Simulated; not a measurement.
# InGaAs2: other elements on the same sites, part 2 of 3

Aim: put other elements on the sites of InGaAs2 (Ga → B, In → Tl), relax each crystal within the symmetry of the start, and see how size, gap and stability follow.

DFT r2SCAN, scalar-relativistic, plane waves, PAW. Earlier steps stand in the parts before.

## 5. Rough relaxation on the coarse mesh (TlBAs2)

The input, input.yaml:

```yaml
crystal:
  lattice:
    - [1.9842911099, 1.1456310065, 6.5072963797]
    - [-1.9842911099, 1.1456310065, 6.5072963797]
    - [0.0, -2.2912620129, 6.5072963797]
  atoms:
    - { symbol: Tl, position: [0.6244506564, 0.6244506564, 0.6244506564] }
    - { symbol: B, position: [0.1248256548, 0.1248256548, 0.1248256548] }
    - { symbol: As, position: [0.005326808, 0.005326808, 0.005326808] }
    - { symbol: As, position: [0.4953978808, 0.4953978808, 0.4953978808] }
basis:
  ecutwfc: 500
kpoints:
  mp_grid: { grid: [6, 6, 6] }
hamiltonian:
  xc: r2scan
scf:
  occupations: { method: gaussian, width: 0.1 }
output:
  forces: true
  stress: true
  eigenvalues: true
relax:
  adjacent_minimum: "off"
  f_tol: 0.05
  max_steps: 60
  cell: { stress_tol: 0.5 }
```

Started as:

```sh
dft run input.yaml --threads 1 --pin off --max-ram 2560MiB --backend cpu --events-out ev --progress --plain --runs-dir out
```

What it wrote:

```text
Warning: RAYON_NUM_THREADS=1 ignored (pool sized by the plan → 1); use --threads N
basis.fft_grid_basis auto: the FFT boxes are laid along the combinations [[1, 0, -1], [0, 1, -1], [0, 0, 1]] of the cell's own vectors, 3.969, 3.969 and 6.899 Å long. The dense box has 30×30×54 points. Along the cell's own vectors, as sized, it would have 54×54×54, 3.24 times as many. Of the 6 symmetry operations that the crystal satisfies within crystal.symmetry.tolerance (time reversal apart; of a slab, those that keep its plane) the dense box along the cell's own vectors carries 6, and the one as laid loses 4 of those. basis.fft_grid_basis: typed keeps the cell's own vectors: state it where this run's energies or levels are differenced outside the engine with another run's, or held beside a run that keeps those vectors.
Engine: dft, x86_64-unknown-linux-gnu
Pseudopotentials: kind: paw
Pseudopotential: Tl, paw, valence charge 13, recommended cutoff 500 eV (meta_gga), Tl.paw
Pseudopotential: B, paw, valence charge 3, recommended cutoff 500 eV (meta_gga), B.paw
Pseudopotential: As, paw, valence charge 15, recommended cutoff 500 eV (meta_gga), As.paw
Functional definition: r2SCAN
  parameter k0 = 0.174
  parameter k1 = 0.065
  parameter a1 = 4.9479
  exchange = r2scan_x(k0 = k0, k1 = k1, a1 = a1)
  correlation = r2scan_c
Crystal: 4 atoms, lattice volume = 88.757 Å³
Basis set: ecut = 500 eV, 2273 PW (Γ), FFT grids on a1−a3, a2−a3, a3, exchange–correlation on 120×120×216 points (64 copies of the dense FFT grid, shifted against one another)
Bands: 28, of which v1, the nominal top of the filled ones, is band 23 counted from 1 (22 counted from 0)
Symmetry: 6 space group operations
Space group: R3m (ITA 160), of the structure as read, at distance tolerance 4.5e-5 Å
k-points: 32 of 216 (time reversal used)
Non-local potential: Tl, projectors of the file, l = 0: 2, l = 1: 2, l = 2: 2, l = 3: 1
Non-local potential: B, projectors of the file, l = 0: 2, l = 1: 2, l = 2: 1
Non-local potential: As, projectors of the file, l = 0: 2, l = 1: 2, l = 2: 3, l = 3: 1
PAW form: soft (Blöchl's): semilocal exchange-correlation on the pseudo side does not see the compensation charge
PAW frozen core: Tl, regenerated for the run's functional (the file was generated under x = pbe(κ = 0.804, μ = 0.2195149727645171), c = pbe(β = 0.06672455060314922))
PAW frozen core: B, regenerated for the run's functional (the file was generated under x = pbe(κ = 0.804, μ = 0.2195149727645171), c = pbe(β = 0.06672455060314922))
PAW frozen core: As, regenerated for the run's functional (the file was generated under x = pbe(κ = 0.804, μ = 0.2195149727645171), c = pbe(β = 0.06672455060314922))
PAW one-centre angular grid: Tl, 590 points (default); XC on 160 Gauss nodes
PAW one-centre angular grid: B, 302 points (default); XC on 160 Gauss nodes
PAW one-centre angular grid: As, 590 points (default); XC on 160 Gauss nodes
Initial density: superposition of atomic densities (neutral atoms: chi_scale 0, normalization atom), corrected by the library's trained network
Initial wavefunctions: pseudopotential atomic-orbital guess
Functional: x = r2scan, c = r2scan; τ floored in thin density (d = 2e-4 eV/Å³)
SCF iter   1: F=—  HF=-21341.829454 eV  |F-HF|=—  |Δ(HF+E_count)|=         —  Δρ=7.98e-3  dr2=7.30e-2  dr2_τ=6.04e-2  ethr=1.77e-3  ⟨swp⟩=5.9  Hψ=3967  notcnv=0
preconditioner: auto → LDOS  [metal: Δε(μ)=0.041 eV  Ē_g=11.983 eV  σ=0.100 eV  W_gap=0.23  n_scr=28 (ndim 8)  ℏωp=20.1 eV  f_vac=0.046  D(μ)=0.47/eV (n_scr^D=2)  β→1.0]
SCF iter   2: F=—  HF=-21341.866461 eV  |F-HF|=—  |Δ(HF+E_count)|=   3.70e-2  Δρ=6.80e-3  dr2=9.74e-2  dr2_τ=5.03e-3  ethr=1.59e-4  ⟨swp⟩=2.8  Hψ=2063  notcnv=0  defer=26
preconditioner: auto → Resta (q_TF=auto, 2.445 Å⁻¹)  ε∞=3.9  [insulator: Δε(μ)=0.146 eV  Ē_g=11.704 eV  σ=0.100 eV  W_gap=0.70  n_scr=28 (ndim 8)  ℏωp=20.1 eV  f_vac=0.045  D(μ)=0.26/eV (n_scr^D=0)  ε∞_Penn≈3.9  β→0.5]
SCF iter   3: F=—  HF=-21341.836294 eV  |F-HF|=—  |Δ(HF+E_count)|=   3.02e-2  Δρ=1.19e-3  dr2=1.20e-3  dr2_τ=2.16e-5  ethr=1.59e-4  ⟨swp⟩=2.7  Hψ=1726  notcnv=0  defer=26
SCF iter   4: F=—  HF=-21341.836284 eV  |F-HF|=—  |Δ(HF+E_count)|=   1.01e-5  Δρ=2.42e-4  dr2=6.05e-5  dr2_τ=3.77e-6  ethr=2.61e-6  ⟨swp⟩=2.8  Hψ=1364  notcnv=0  defer=26
SCF iter   5: F=—  HF=-21341.836284 eV  |F-HF|=—  |Δ(HF+E_count)|=   7.13e-7  Δρ=8.87e-5  dr2=9.36e-6  dr2_τ=1.87e-7  ethr=1.32e-7  ⟨swp⟩=2.0  Hψ=1528  notcnv=0  defer=26
SCF iter   6: F=—  HF=-21341.836285 eV  |F-HF|=—  |Δ(HF+E_count)|=   1.19e-6  Δρ=3.11e-5  dr2=1.30e-6  dr2_τ=4.75e-8  ethr=2.04e-8  ⟨swp⟩=2.0  Hψ=1449  notcnv=0  defer=26
SCF iter   7: F=—  HF=-21341.836285 eV  |F-HF|=—  |Δ(HF+E_count)|=   3.28e-7  Δρ=1.03e-5  dr2=1.54e-7  dr2_τ=6.38e-9  ethr=2.82e-9  ⟨swp⟩=2.3  Hψ=1199  notcnv=0  defer=26
SCF iter   8: F=-21341.836285 eV  HF=-21341.836285 eV  |F-HF|=7.13e-10  |Δ(HF+E_count)|=   6.69e-8  Δρ=2.77e-6  dr2=7.21e-9  dr2_τ=2.22e-10  ethr=2.17e-10  ⟨swp⟩=8.2  Hψ=3517  notcnv=0
SCF 1 converged in 8 iterations: F = -21341.836285 eV  dr2 = 7.21e-9
relax step   1: F+E_penalty+E_count = -21341.83628523 eV  Δ(F+E_penalty+E_count) = +0.000e0 eV  max|allowed force component| = 3.461e0 eV/Å  Δτ_max = 0.0000 Å  P = +1.603 GPa  Ω = 88.757 Å³  (8 SCF iters, dr2 threshold 1.00e-7 eV, accepted)
Crystal: 4 atoms, lattice volume = 88.774 Å³
Basis set: ecut = 500 eV, 2297 PW (Γ), FFT grids on a1−a3, a2−a3, a3, exchange–correlation on 120×120×216 points (64 copies of the dense FFT grid, shifted against one another)
Initial density: handed on by an earlier stage of this run
Initial wavefunctions: those handed on with the density
iter 1 solved again at ethr=2.60e-4 eV; its pass at ethr=3.10e-3 eV (dr2=1.20e-1 eV) is discarded
SCF iter   1: F=—  HF=-21342.367823 eV  |F-HF|=—  |Δ(HF+E_count)|=         —  Δρ=1.04e-2  dr2=1.21e-1  dr2_τ=1.35e-1  ethr=2.60e-4  ⟨swp⟩=1.0  Hψ=4679  notcnv=0
preconditioner: auto → Resta (q_TF=auto, 2.445 Å⁻¹)  ε∞=3.9  [insulator: Δε(μ)=0.149 eV  Ē_g=11.707 eV  σ=0.100 eV  W_gap=0.71  n_scr=28 (ndim 8)  ℏωp=20.1 eV  f_vac=0.050  D(μ)=0.29/eV (n_scr^D=0)  ε∞_Penn≈3.9]
SCF iter   2: F=—  HF=-21342.507941 eV  |F-HF|=—  |Δ(HF+E_count)|=   1.40e-1  Δρ=5.64e-3  dr2=2.76e-2  dr2_τ=3.72e-4  ethr=2.60e-4  ⟨swp⟩=2.0  Hψ=1472  notcnv=0
SCF iter   3: F=—  HF=-21342.507954 eV  |F-HF|=—  |Δ(HF+E_count)|=   1.29e-5  Δρ=1.89e-3  dr2=3.37e-3  dr2_τ=1.22e-4  ethr=5.99e-5  ⟨swp⟩=3.0  Hψ=1789  notcnv=0
SCF iter   4: F=—  HF=-21342.508141 eV  |F-HF|=—  |Δ(HF+E_count)|=   1.87e-4  Δρ=5.38e-4  dr2=3.06e-4  dr2_τ=8.71e-6  ethr=7.33e-6  ⟨swp⟩=2.0  Hψ=1624  notcnv=0
SCF iter   5: F=—  HF=-21342.508197 eV  |F-HF|=—  |Δ(HF+E_count)|=   5.62e-5  Δρ=1.76e-4  dr2=4.29e-5  dr2_τ=1.07e-6  ethr=6.65e-7  ⟨swp⟩=2.0  Hψ=1625  notcnv=0
SCF iter   6: F=—  HF=-21342.508209 eV  |F-HF|=—  |Δ(HF+E_count)|=   1.15e-5  Δρ=6.73e-5  dr2=5.69e-6  dr2_τ=1.05e-7  ethr=9.32e-8  ⟨swp⟩=2.0  Hψ=1633  notcnv=0
SCF iter   7: F=—  HF=-21342.508212 eV  |F-HF|=—  |Δ(HF+E_count)|=   3.13e-6  Δρ=1.92e-5  dr2=4.03e-7  dr2_τ=2.63e-8  ethr=1.24e-8  ⟨swp⟩=2.0  Hψ=1633  notcnv=0
SCF iter   8: F=-21342.508212 eV  HF=-21342.508212 eV  |F-HF|=4.70e-8  |Δ(HF+E_count)|=   7.33e-8  Δρ=5.65e-6  dr2=3.24e-8  dr2_τ=1.35e-9  ethr=8.70e-10  ⟨swp⟩=5.2  Hψ=3750  notcnv=0
SCF 2 converged in 8 iterations: F = -21342.508212 eV  dr2 = 3.24e-8
relax step   2: F+E_penalty+E_count = -21342.50821205 eV  Δ(F+E_penalty+E_count) = -6.719e-1 eV  max|allowed force component| = 1.268e0 eV/Å  Δτ_max = 0.1950 Å  P = -1.410 GPa  Ω = 88.774 Å³  energy of the carried Pulay correction = -1.227e-6 eV  (8 SCF iters, dr2 threshold 4.00e-7 eV, accepted)
Crystal: 4 atoms, lattice volume = 85.156 Å³
Basis set: ecut = 500 eV, 2125 PW (Γ), FFT grids on a1−a3, a2−a3, a3, exchange–correlation on 120×120×216 points (64 copies of the dense FFT grid, shifted against one another)
iter 1 solved again at ethr=2.35e-4 eV; its pass at ethr=3.10e-3 eV (dr2=1.08e-1 eV) is discarded
SCF iter   1: F=—  HF=-21342.408796 eV  |F-HF|=—  |Δ(HF+E_count)|=         —  Δρ=1.07e-2  dr2=1.08e-1  dr2_τ=3.51e-1  ethr=2.35e-4  ⟨swp⟩=1.0  Hψ=5181  notcnv=0
preconditioner: auto → LDOS  [metal: Δε(μ)=0.080 eV  Ē_g=11.732 eV  σ=0.100 eV  W_gap=0.41  n_scr=28 (ndim 8)  ℏωp=20.5 eV  f_vac=0.028  D(μ)=1.01/eV (n_scr^D=2)  β→1.0]
SCF iter   2: F=—  HF=-21342.667079 eV  |F-HF|=—  |Δ(HF+E_count)|=   2.58e-1  Δρ=7.53e-3  dr2=8.13e-2  dr2_τ=4.36e-3  ethr=2.35e-4  ⟨swp⟩=2.9  Hψ=1533  notcnv=0
SCF iter   3: F=—  HF=-21342.642807 eV  |F-HF|=—  |Δ(HF+E_count)|=   2.43e-2  Δρ=1.36e-3  dr2=1.37e-3  dr2_τ=1.22e-4  ethr=1.77e-4  ⟨swp⟩=2.0  Hψ=1460  notcnv=0
SCF iter   4: F=—  HF=-21342.643157 eV  |F-HF|=—  |Δ(HF+E_count)|=   3.50e-4  Δρ=4.31e-4  dr2=2.26e-4  dr2_τ=7.58e-6  ethr=2.98e-6  ⟨swp⟩=2.0  Hψ=1666  notcnv=0
SCF iter   5: F=—  HF=-21342.643143 eV  |F-HF|=—  |Δ(HF+E_count)|=   1.37e-5  Δρ=1.04e-4  dr2=9.69e-6  dr2_τ=9.46e-7  ethr=4.91e-7  ⟨swp⟩=2.0  Hψ=1631  notcnv=0
SCF iter   6: F=—  HF=-21342.643143 eV  |F-HF|=—  |Δ(HF+E_count)|=   1.40e-7  Δρ=3.10e-5  dr2=9.91e-7  dr2_τ=5.06e-8  ethr=2.11e-8  ⟨swp⟩=2.0  Hψ=1631  notcnv=0
SCF iter   7: F=-21342.643144 eV  HF=-21342.643144 eV  |F-HF|=4.25e-8  |Δ(HF+E_count)|=   2.36e-7  Δρ=9.10e-6  dr2=5.85e-8  dr2_τ=3.42e-9  ethr=8.70e-10  ⟨swp⟩=6.1  Hψ=3684  notcnv=0
SCF 3 converged in 7 iterations: F = -21342.643144 eV  dr2 = 5.85e-8
relax step   3: F+E_penalty+E_count = -21342.64314358 eV  Δ(F+E_penalty+E_count) = -1.349e-1 eV  max|allowed force component| = 4.880e-1 eV/Å  Δτ_max = 0.1465 Å  P = +0.810 GPa  Ω = 85.156 Å³  energy of the carried Pulay correction = +2.664e-4 eV  (7 SCF iters, dr2 threshold 4.00e-7 eV, accepted)
Crystal: 4 atoms, lattice volume = 85.627 Å³
Basis set: ecut = 500 eV, 2161 PW (Γ), FFT grids on a1−a3, a2−a3, a3, exchange–correlation on 120×120×216 points (64 copies of the dense FFT grid, shifted against one another)
iter 1 solved again at ethr=8.43e-6 eV; its pass at ethr=3.10e-3 eV (dr2=3.88e-3 eV) is discarded
SCF iter   1: F=—  HF=-21342.647825 eV  |F-HF|=—  |Δ(HF+E_count)|=         —  Δρ=2.05e-3  dr2=3.80e-3  dr2_τ=7.36e-3  ethr=8.43e-6  ⟨swp⟩=1.3  Hψ=4773  notcnv=0
preconditioner: auto → LDOS  [metal: Δε(μ)=0.061 eV  Ē_g=11.698 eV  σ=0.100 eV  W_gap=0.32  n_scr=28 (ndim 8)  ℏωp=20.5 eV  f_vac=0.031  D(μ)=1.11/eV (n_scr^D=2)  β→1.0]
SCF iter   2: F=—  HF=-21342.656893 eV  |F-HF|=—  |Δ(HF+E_count)|=   9.07e-3  Δρ=8.78e-4  dr2=1.30e-3  dr2_τ=4.37e-5  ethr=8.25e-6  ⟨swp⟩=2.0  Hψ=1317  notcnv=0
SCF iter   3: F=—  HF=-21342.656601 eV  |F-HF|=—  |Δ(HF+E_count)|=   2.92e-4  Δρ=3.03e-4  dr2=1.79e-4  dr2_τ=7.07e-6  ethr=2.83e-6  ⟨swp⟩=2.0  Hψ=1302  notcnv=0
SCF iter   4: F=—  HF=-21342.656582 eV  |F-HF|=—  |Δ(HF+E_count)|=   1.91e-5  Δρ=8.00e-5  dr2=6.79e-6  dr2_τ=2.05e-7  ethr=3.90e-7  ⟨swp⟩=2.0  Hψ=1273  notcnv=0
SCF iter   5: F=—  HF=-21342.656582 eV  |F-HF|=—  |Δ(HF+E_count)|=   4.26e-7  Δρ=2.75e-5  dr2=1.31e-6  dr2_τ=3.42e-8  ethr=1.48e-8  ⟨swp⟩=2.0  Hψ=1634  notcnv=0
SCF iter   6: F=-21342.656582 eV  HF=-21342.656582 eV  |F-HF|=2.27e-8  |Δ(HF+E_count)|=   2.77e-7  Δρ=6.61e-6  dr2=5.29e-8  dr2_τ=1.50e-9  ethr=8.70e-10  ⟨swp⟩=6.3  Hψ=4109  notcnv=0
SCF 4 converged in 6 iterations: F = -21342.656582 eV  dr2 = 5.29e-8
relax step   4: F+E_penalty+E_count = -21342.65658187 eV  Δ(F+E_penalty+E_count) = -1.344e-2 eV  max|allowed force component| = 8.928e-2 eV/Å  Δτ_max = 0.0212 Å  P = -0.036 GPa  Ω = 85.627 Å³  energy of the carried Pulay correction = +2.308e-4 eV  (6 SCF iters, dr2 threshold 4.00e-7 eV, accepted)
Crystal: 4 atoms, lattice volume = 85.578 Å³
iter 1 solved again at ethr=2.03e-7 eV; its pass at ethr=3.10e-3 eV (dr2=9.36e-5 eV) is discarded
SCF iter   1: F=—  HF=-21342.656984 eV  |F-HF|=—  |Δ(HF+E_count)|=         —  Δρ=3.27e-4  dr2=9.51e-5  dr2_τ=9.67e-5  ethr=2.03e-7  ⟨swp⟩=2.2  Hψ=4317  notcnv=0
preconditioner: auto → LDOS  [metal: Δε(μ)=0.078 eV  Ē_g=11.703 eV  σ=0.100 eV  W_gap=0.39  n_scr=28 (ndim 8)  ℏωp=20.5 eV  f_vac=0.030  D(μ)=1.06/eV (n_scr^D=2)  β→1.0]
SCF iter   2: F=—  HF=-21342.657107 eV  |F-HF|=—  |Δ(HF+E_count)|=   1.23e-4  Δρ=1.31e-4  dr2=2.63e-5  dr2_τ=9.09e-7  ethr=2.03e-7  ⟨swp⟩=2.0  Hψ=1635  notcnv=0
SCF iter   3: F=—  HF=-21342.657101 eV  |F-HF|=—  |Δ(HF+E_count)|=   6.51e-6  Δρ=3.63e-5  dr2=2.61e-6  dr2_τ=6.75e-8  ethr=5.71e-8  ⟨swp⟩=2.0  Hψ=1632  notcnv=0
SCF iter   4: F=-21342.657100 eV  HF=-21342.657100 eV  |F-HF|=6.71e-8  |Δ(HF+E_count)|=   5.71e-7  Δρ=1.10e-5  dr2=1.50e-7  dr2_τ=1.20e-8  ethr=8.70e-10  ⟨swp⟩=3.9  Hψ=4398  notcnv=0
SCF 5 converged in 4 iterations: F = -21342.657100 eV  dr2 = 1.50e-7
relax step   5: F+E_penalty+E_count = -21342.65710020 eV  Δ(F+E_penalty+E_count) = -5.183e-4 eV  max|allowed force component| = 2.311e-2 eV/Å  Δτ_max = 0.0048 Å  P = +0.027 GPa  Ω = 85.578 Å³  energy of the carried Pulay correction = +2.346e-4 eV  (4 SCF iters, dr2 threshold 4.00e-7 eV, accepted)
Initial wavefunctions: pseudopotential atomic-orbital guess (no wavefunctions were taken with the density)
iter 1 solved again at ethr=2.85e-8 eV; its pass at ethr=3.10e-3 eV (dr2=1.31e-5 eV) is discarded
SCF iter   1: F=—  HF=-21342.656954 eV  |F-HF|=—  |Δ(HF+E_count)|=         —  Δρ=3.60e-5  dr2=2.32e-7  dr2_τ=4.77e-7  ethr=2.85e-8  ⟨swp⟩=4.0  Hψ=6690  notcnv=0
preconditioner: auto → LDOS  [metal: Δε(μ)=0.077 eV  Ē_g=11.702 eV  σ=0.100 eV  W_gap=0.39  n_scr=28 (ndim 8)  ℏωp=20.5 eV  f_vac=0.030  D(μ)=1.07/eV (n_scr^D=2)  β→1.0]
SCF iter   2: F=—  HF=-21342.656959 eV  |F-HF|=—  |Δ(HF+E_count)|=   4.87e-6  Δρ=8.41e-6  dr2=1.40e-7  dr2_τ=5.34e-9  ethr=5.04e-10  ⟨swp⟩=2.0  Hψ=1639  notcnv=0
SCF iter   3: F=—  HF=-21342.656958 eV  |F-HF|=—  |Δ(HF+E_count)|=   5.24e-8  Δρ=3.37e-6  dr2=1.33e-8  dr2_τ=9.13e-10  ethr=3.05e-10  ⟨swp⟩=2.0  Hψ=1633  notcnv=0
SCF iter   4: F=-21342.656959 eV  HF=-21342.656959 eV  |F-HF|=1.24e-10  |Δ(HF+E_count)|=   9.64e-9  Δρ=7.06e-7  dr2=4.29e-10  dr2_τ=3.59e-11  ethr=8.70e-12  ⟨swp⟩=6.0  Hψ=3869  notcnv=0
SCF 6 converged in 4 iterations: F = -21342.656959 eV  dr2 = 4.29e-10
relax step   6: F+E_penalty+E_count = -21342.65695851 eV  Δ(F+E_penalty+E_count) = +1.417e-4 eV  max|allowed force component| = 2.317e-2 eV/Å  Δτ_max = 0.0000 Å  P = +0.026 GPa  Ω = 85.578 Å³  stress off target by 7.75e-2 GPa  SCF on the basis re-selected at this cell (its energy is not comparable with the rows above)  (4 SCF iters)
basis re-selected at this cell: Δ(F+E_penalty+E_count) = +1.417e-4 eV, ΔP = -0.000 GPa vs the last step (what re-selecting the basis moved, of the pressure what is left beyond the Pulay correction that the steps carried, after the strain that the cell walked since its last selection, with what the two solves' SCF thresholds leave and, on support functions, any second-order correction that the steps lacked; it is no measure of the basis error at this ecutwfc). This SCF's stress stands 7.75e-2 GPa from its target on what of the cell is left free (relax.cell.stress_tol is 5.00e-1 GPa) and its largest allowed force component is 2.32e-2 eV/Å (relax.f_tol is 5.00e-2 eV/Å): within both
SCF converged after 4 iterations
Free energy (F): -21342.656959 eV
Harris-Foulkes:  -21342.656959 eV  (|F-HF|=1.24e-10)
Internal energy: -21342.651619 eV  (E = F + TS)
E sigma→0 (E₀):  -21342.654289 eV
Entropy (-TS):   -0.005339 eV (-1.335 meV/atom)
Fermi energy:    9.567911 eV
--- Per-component energies (eV) ---
  E_band       = -528.653164
  E_kinetic    = 586.104788
  E_local      = -4791.357911  (includes V_loc(G=0)·N_el)
  E_nonlocal   = -1010.519618
  E_hartree    = 2438.030148
  E_xc         = -394.850116
  E_vxc        = -362.259757  (∫ρ·V_xc dr)
  E_paw        = -13971.669159  (= ΣΔE_a)
  E_vpaw       = 150.624537  (= ΣTr[D̂ρ^β])
  E_aug_tail   = 0.000006  (compensation charges beyond the density's cutoff)
  E_vtau       = 22.694707  (kinetic-family band-sum trace: ∫τ·v_τ [+ j·A + Jᵃ·Aᵃ] dr)
  E_ewald      = -4196.496261
  E_core_change = -1.893497  (= ΣΔE_core)
  E_smearing   = -0.005339  (= −TS)
  E_closure    = -0.000000  (closes the sum)
  Σ components = -21342.656959   (vs F -21342.656959, Δ=0.00e0)
--- Forces (eV/Å), atoms counted from 1 ---
  atom   1  Tl     0.00000000     0.00000000     0.00265289
  atom   2  B      0.00000000     0.00000000     0.00823609
  atom   3  As    -0.00000000     0.00000000     0.01228130
  atom   4  As    -0.00000000    -0.00000000    -0.02316449
  max |Σ_I F_I| component: 5.80e-6 eV/Å
--- Stress (GPa, compression-positive) ---
        0.000975       0.000000       0.000000
        0.000000       0.000975       0.000000
        0.000000       0.000000       0.077532
  P = ⅓ Tr σ = 0.0265 GPa (0.265 kbar)
--- Band table (eV; the first three rows and the last of 32) ---
  k-point 0: bands = ["-27.9079", "-27.8871", "-27.8871", "-27.8517", "-27.8517", "-26.9474", "-26.9305", "-26.9305", "-26.9130", "-26.9130", "-5.0961", "-3.6110", "-3.1477", "-3.1477", "-2.9150", "-2.9150", "-2.3893", "0.7333", "6.9660", "6.9660", "7.7663", "9.0258", "9.7226", "9.9749", "9.9749", "12.2969", "12.2969", "13.6528"]
  k-point 1: bands = ["-27.9075", "-27.8873", "-27.8871", "-27.8517", "-27.8510", "-26.9470", "-26.9307", "-26.9304", "-26.9130", "-26.9124", "-4.8389", "-3.6714", "-3.1051", "-3.0691", "-2.9322", "-2.9072", "-2.1174", "0.9569", "5.1162", "6.5318", "7.2163", "7.8892", "9.4043", "10.3939", "10.7192", "12.3043", "13.1861", "13.7764"]
  k-point 2: bands = ["-27.9068", "-27.8878", "-27.8872", "-27.8516", "-27.8495", "-26.9464", "-26.9310", "-26.9304", "-26.9130", "-26.9112", "-4.2948", "-3.6776", "-3.0663", "-3.0623", "-2.8444", "-2.7312", "-1.5823", "1.3205", "3.5490", "4.9818", "5.8860", "6.4578", "8.5261", "10.4726", "11.3942", "12.5771", "14.4573", "14.7392"]
  k-point 31: bands = ["-27.9079", "-27.8871", "-27.8871", "-27.8517", "-27.8517", "-26.9474", "-26.9305", "-26.9305", "-26.9130", "-26.9130", "-4.8323", "-3.7062", "-3.1482", "-3.1482", "-3.1138", "-2.9148", "-2.9148", "2.9165", "4.2592", "7.0631", "7.0631", "9.3377", "9.5777", "9.5777", "12.1168", "12.6682", "12.6682", "13.1725"]
--- Relaxed structure (5 steps of the walk, 5 accepted, 1 SCFs on fresh bases) ---
  F+E_penalty+E_count = -21342.65695851 eV   max|allowed force component| = 2.317e-2 eV/Å   (the final SCF, on the basis selected at the relaxed cell)
  cell:  # Å, volume = 85.5775 Å³
    - [1.9124786858919285, 1.104170084136425, 6.754232624772145]
    - [-1.9124786858919285, 1.104170084136425, 6.754232624772145]
    - [6.137449413858453e-18, -2.2083401682209534, 6.754232624780629]
  atoms:
    - { symbol: Tl, position: [0.618861220713352, 0.618861220713352, 0.618861220713352] }
    - { symbol: B, position: [0.12260817623125272, 0.12260817623125272, 0.12260817623125274] }
    - { symbol: As, position: [0.022208661087064426, 0.022208661087064426, 0.022208661087064405] }
    - { symbol: As, position: [0.48632294196833087, 0.48632294196833087, 0.4863229419683308] }
```

It took 95 s on 1 thread of Oxide Virtual Turin-like (Zen 5), shared host; peak memory 0.62 GiB.

The steps of the relaxation:

```
step  energy from step 1 (eV/cell)  largest force component (eV/Å)  pressure (GPa)  volume (Å³)
   1                        0.0000                          3.4605            1.60        88.76
   2                       -0.6719                          1.2683           -1.41        88.77
   3                       -0.8069                          0.4880            0.81        85.16
   4                       -0.8203                          0.0893           -0.04        85.63
   5                       -0.8208                          0.0231            0.03        85.58
   6                       -0.8207                          0.0232            0.03        85.58
```

Step 1 is the start. Step 6 repeats the geometry before it on a plane-wave basis chosen anew for that cell, so its energy need not be comparable with the rows above.

Lengths and angles in the start's conventional setting:

|  | before | after | change |
| --- | --- | --- | --- |
| a (Å) | 3.969 | 3.825 | -3.6 % |
| b (Å) | 3.969 | 3.825 | -3.6 % |
| c (Å) | 19.522 | 20.263 | +3.8 % |
| volume (Å³/atom) | 22.19 | 21.39 | -3.6 % |
| shortest distance (Å) | 2.333 | 2.034 | -12.8 % |
| space group (0.01 Å) | R3m | R3m | same |

The run keeps the 6 symmetry operations of the start, so it could not have lowered the symmetry.

[end of part 2 of 3]
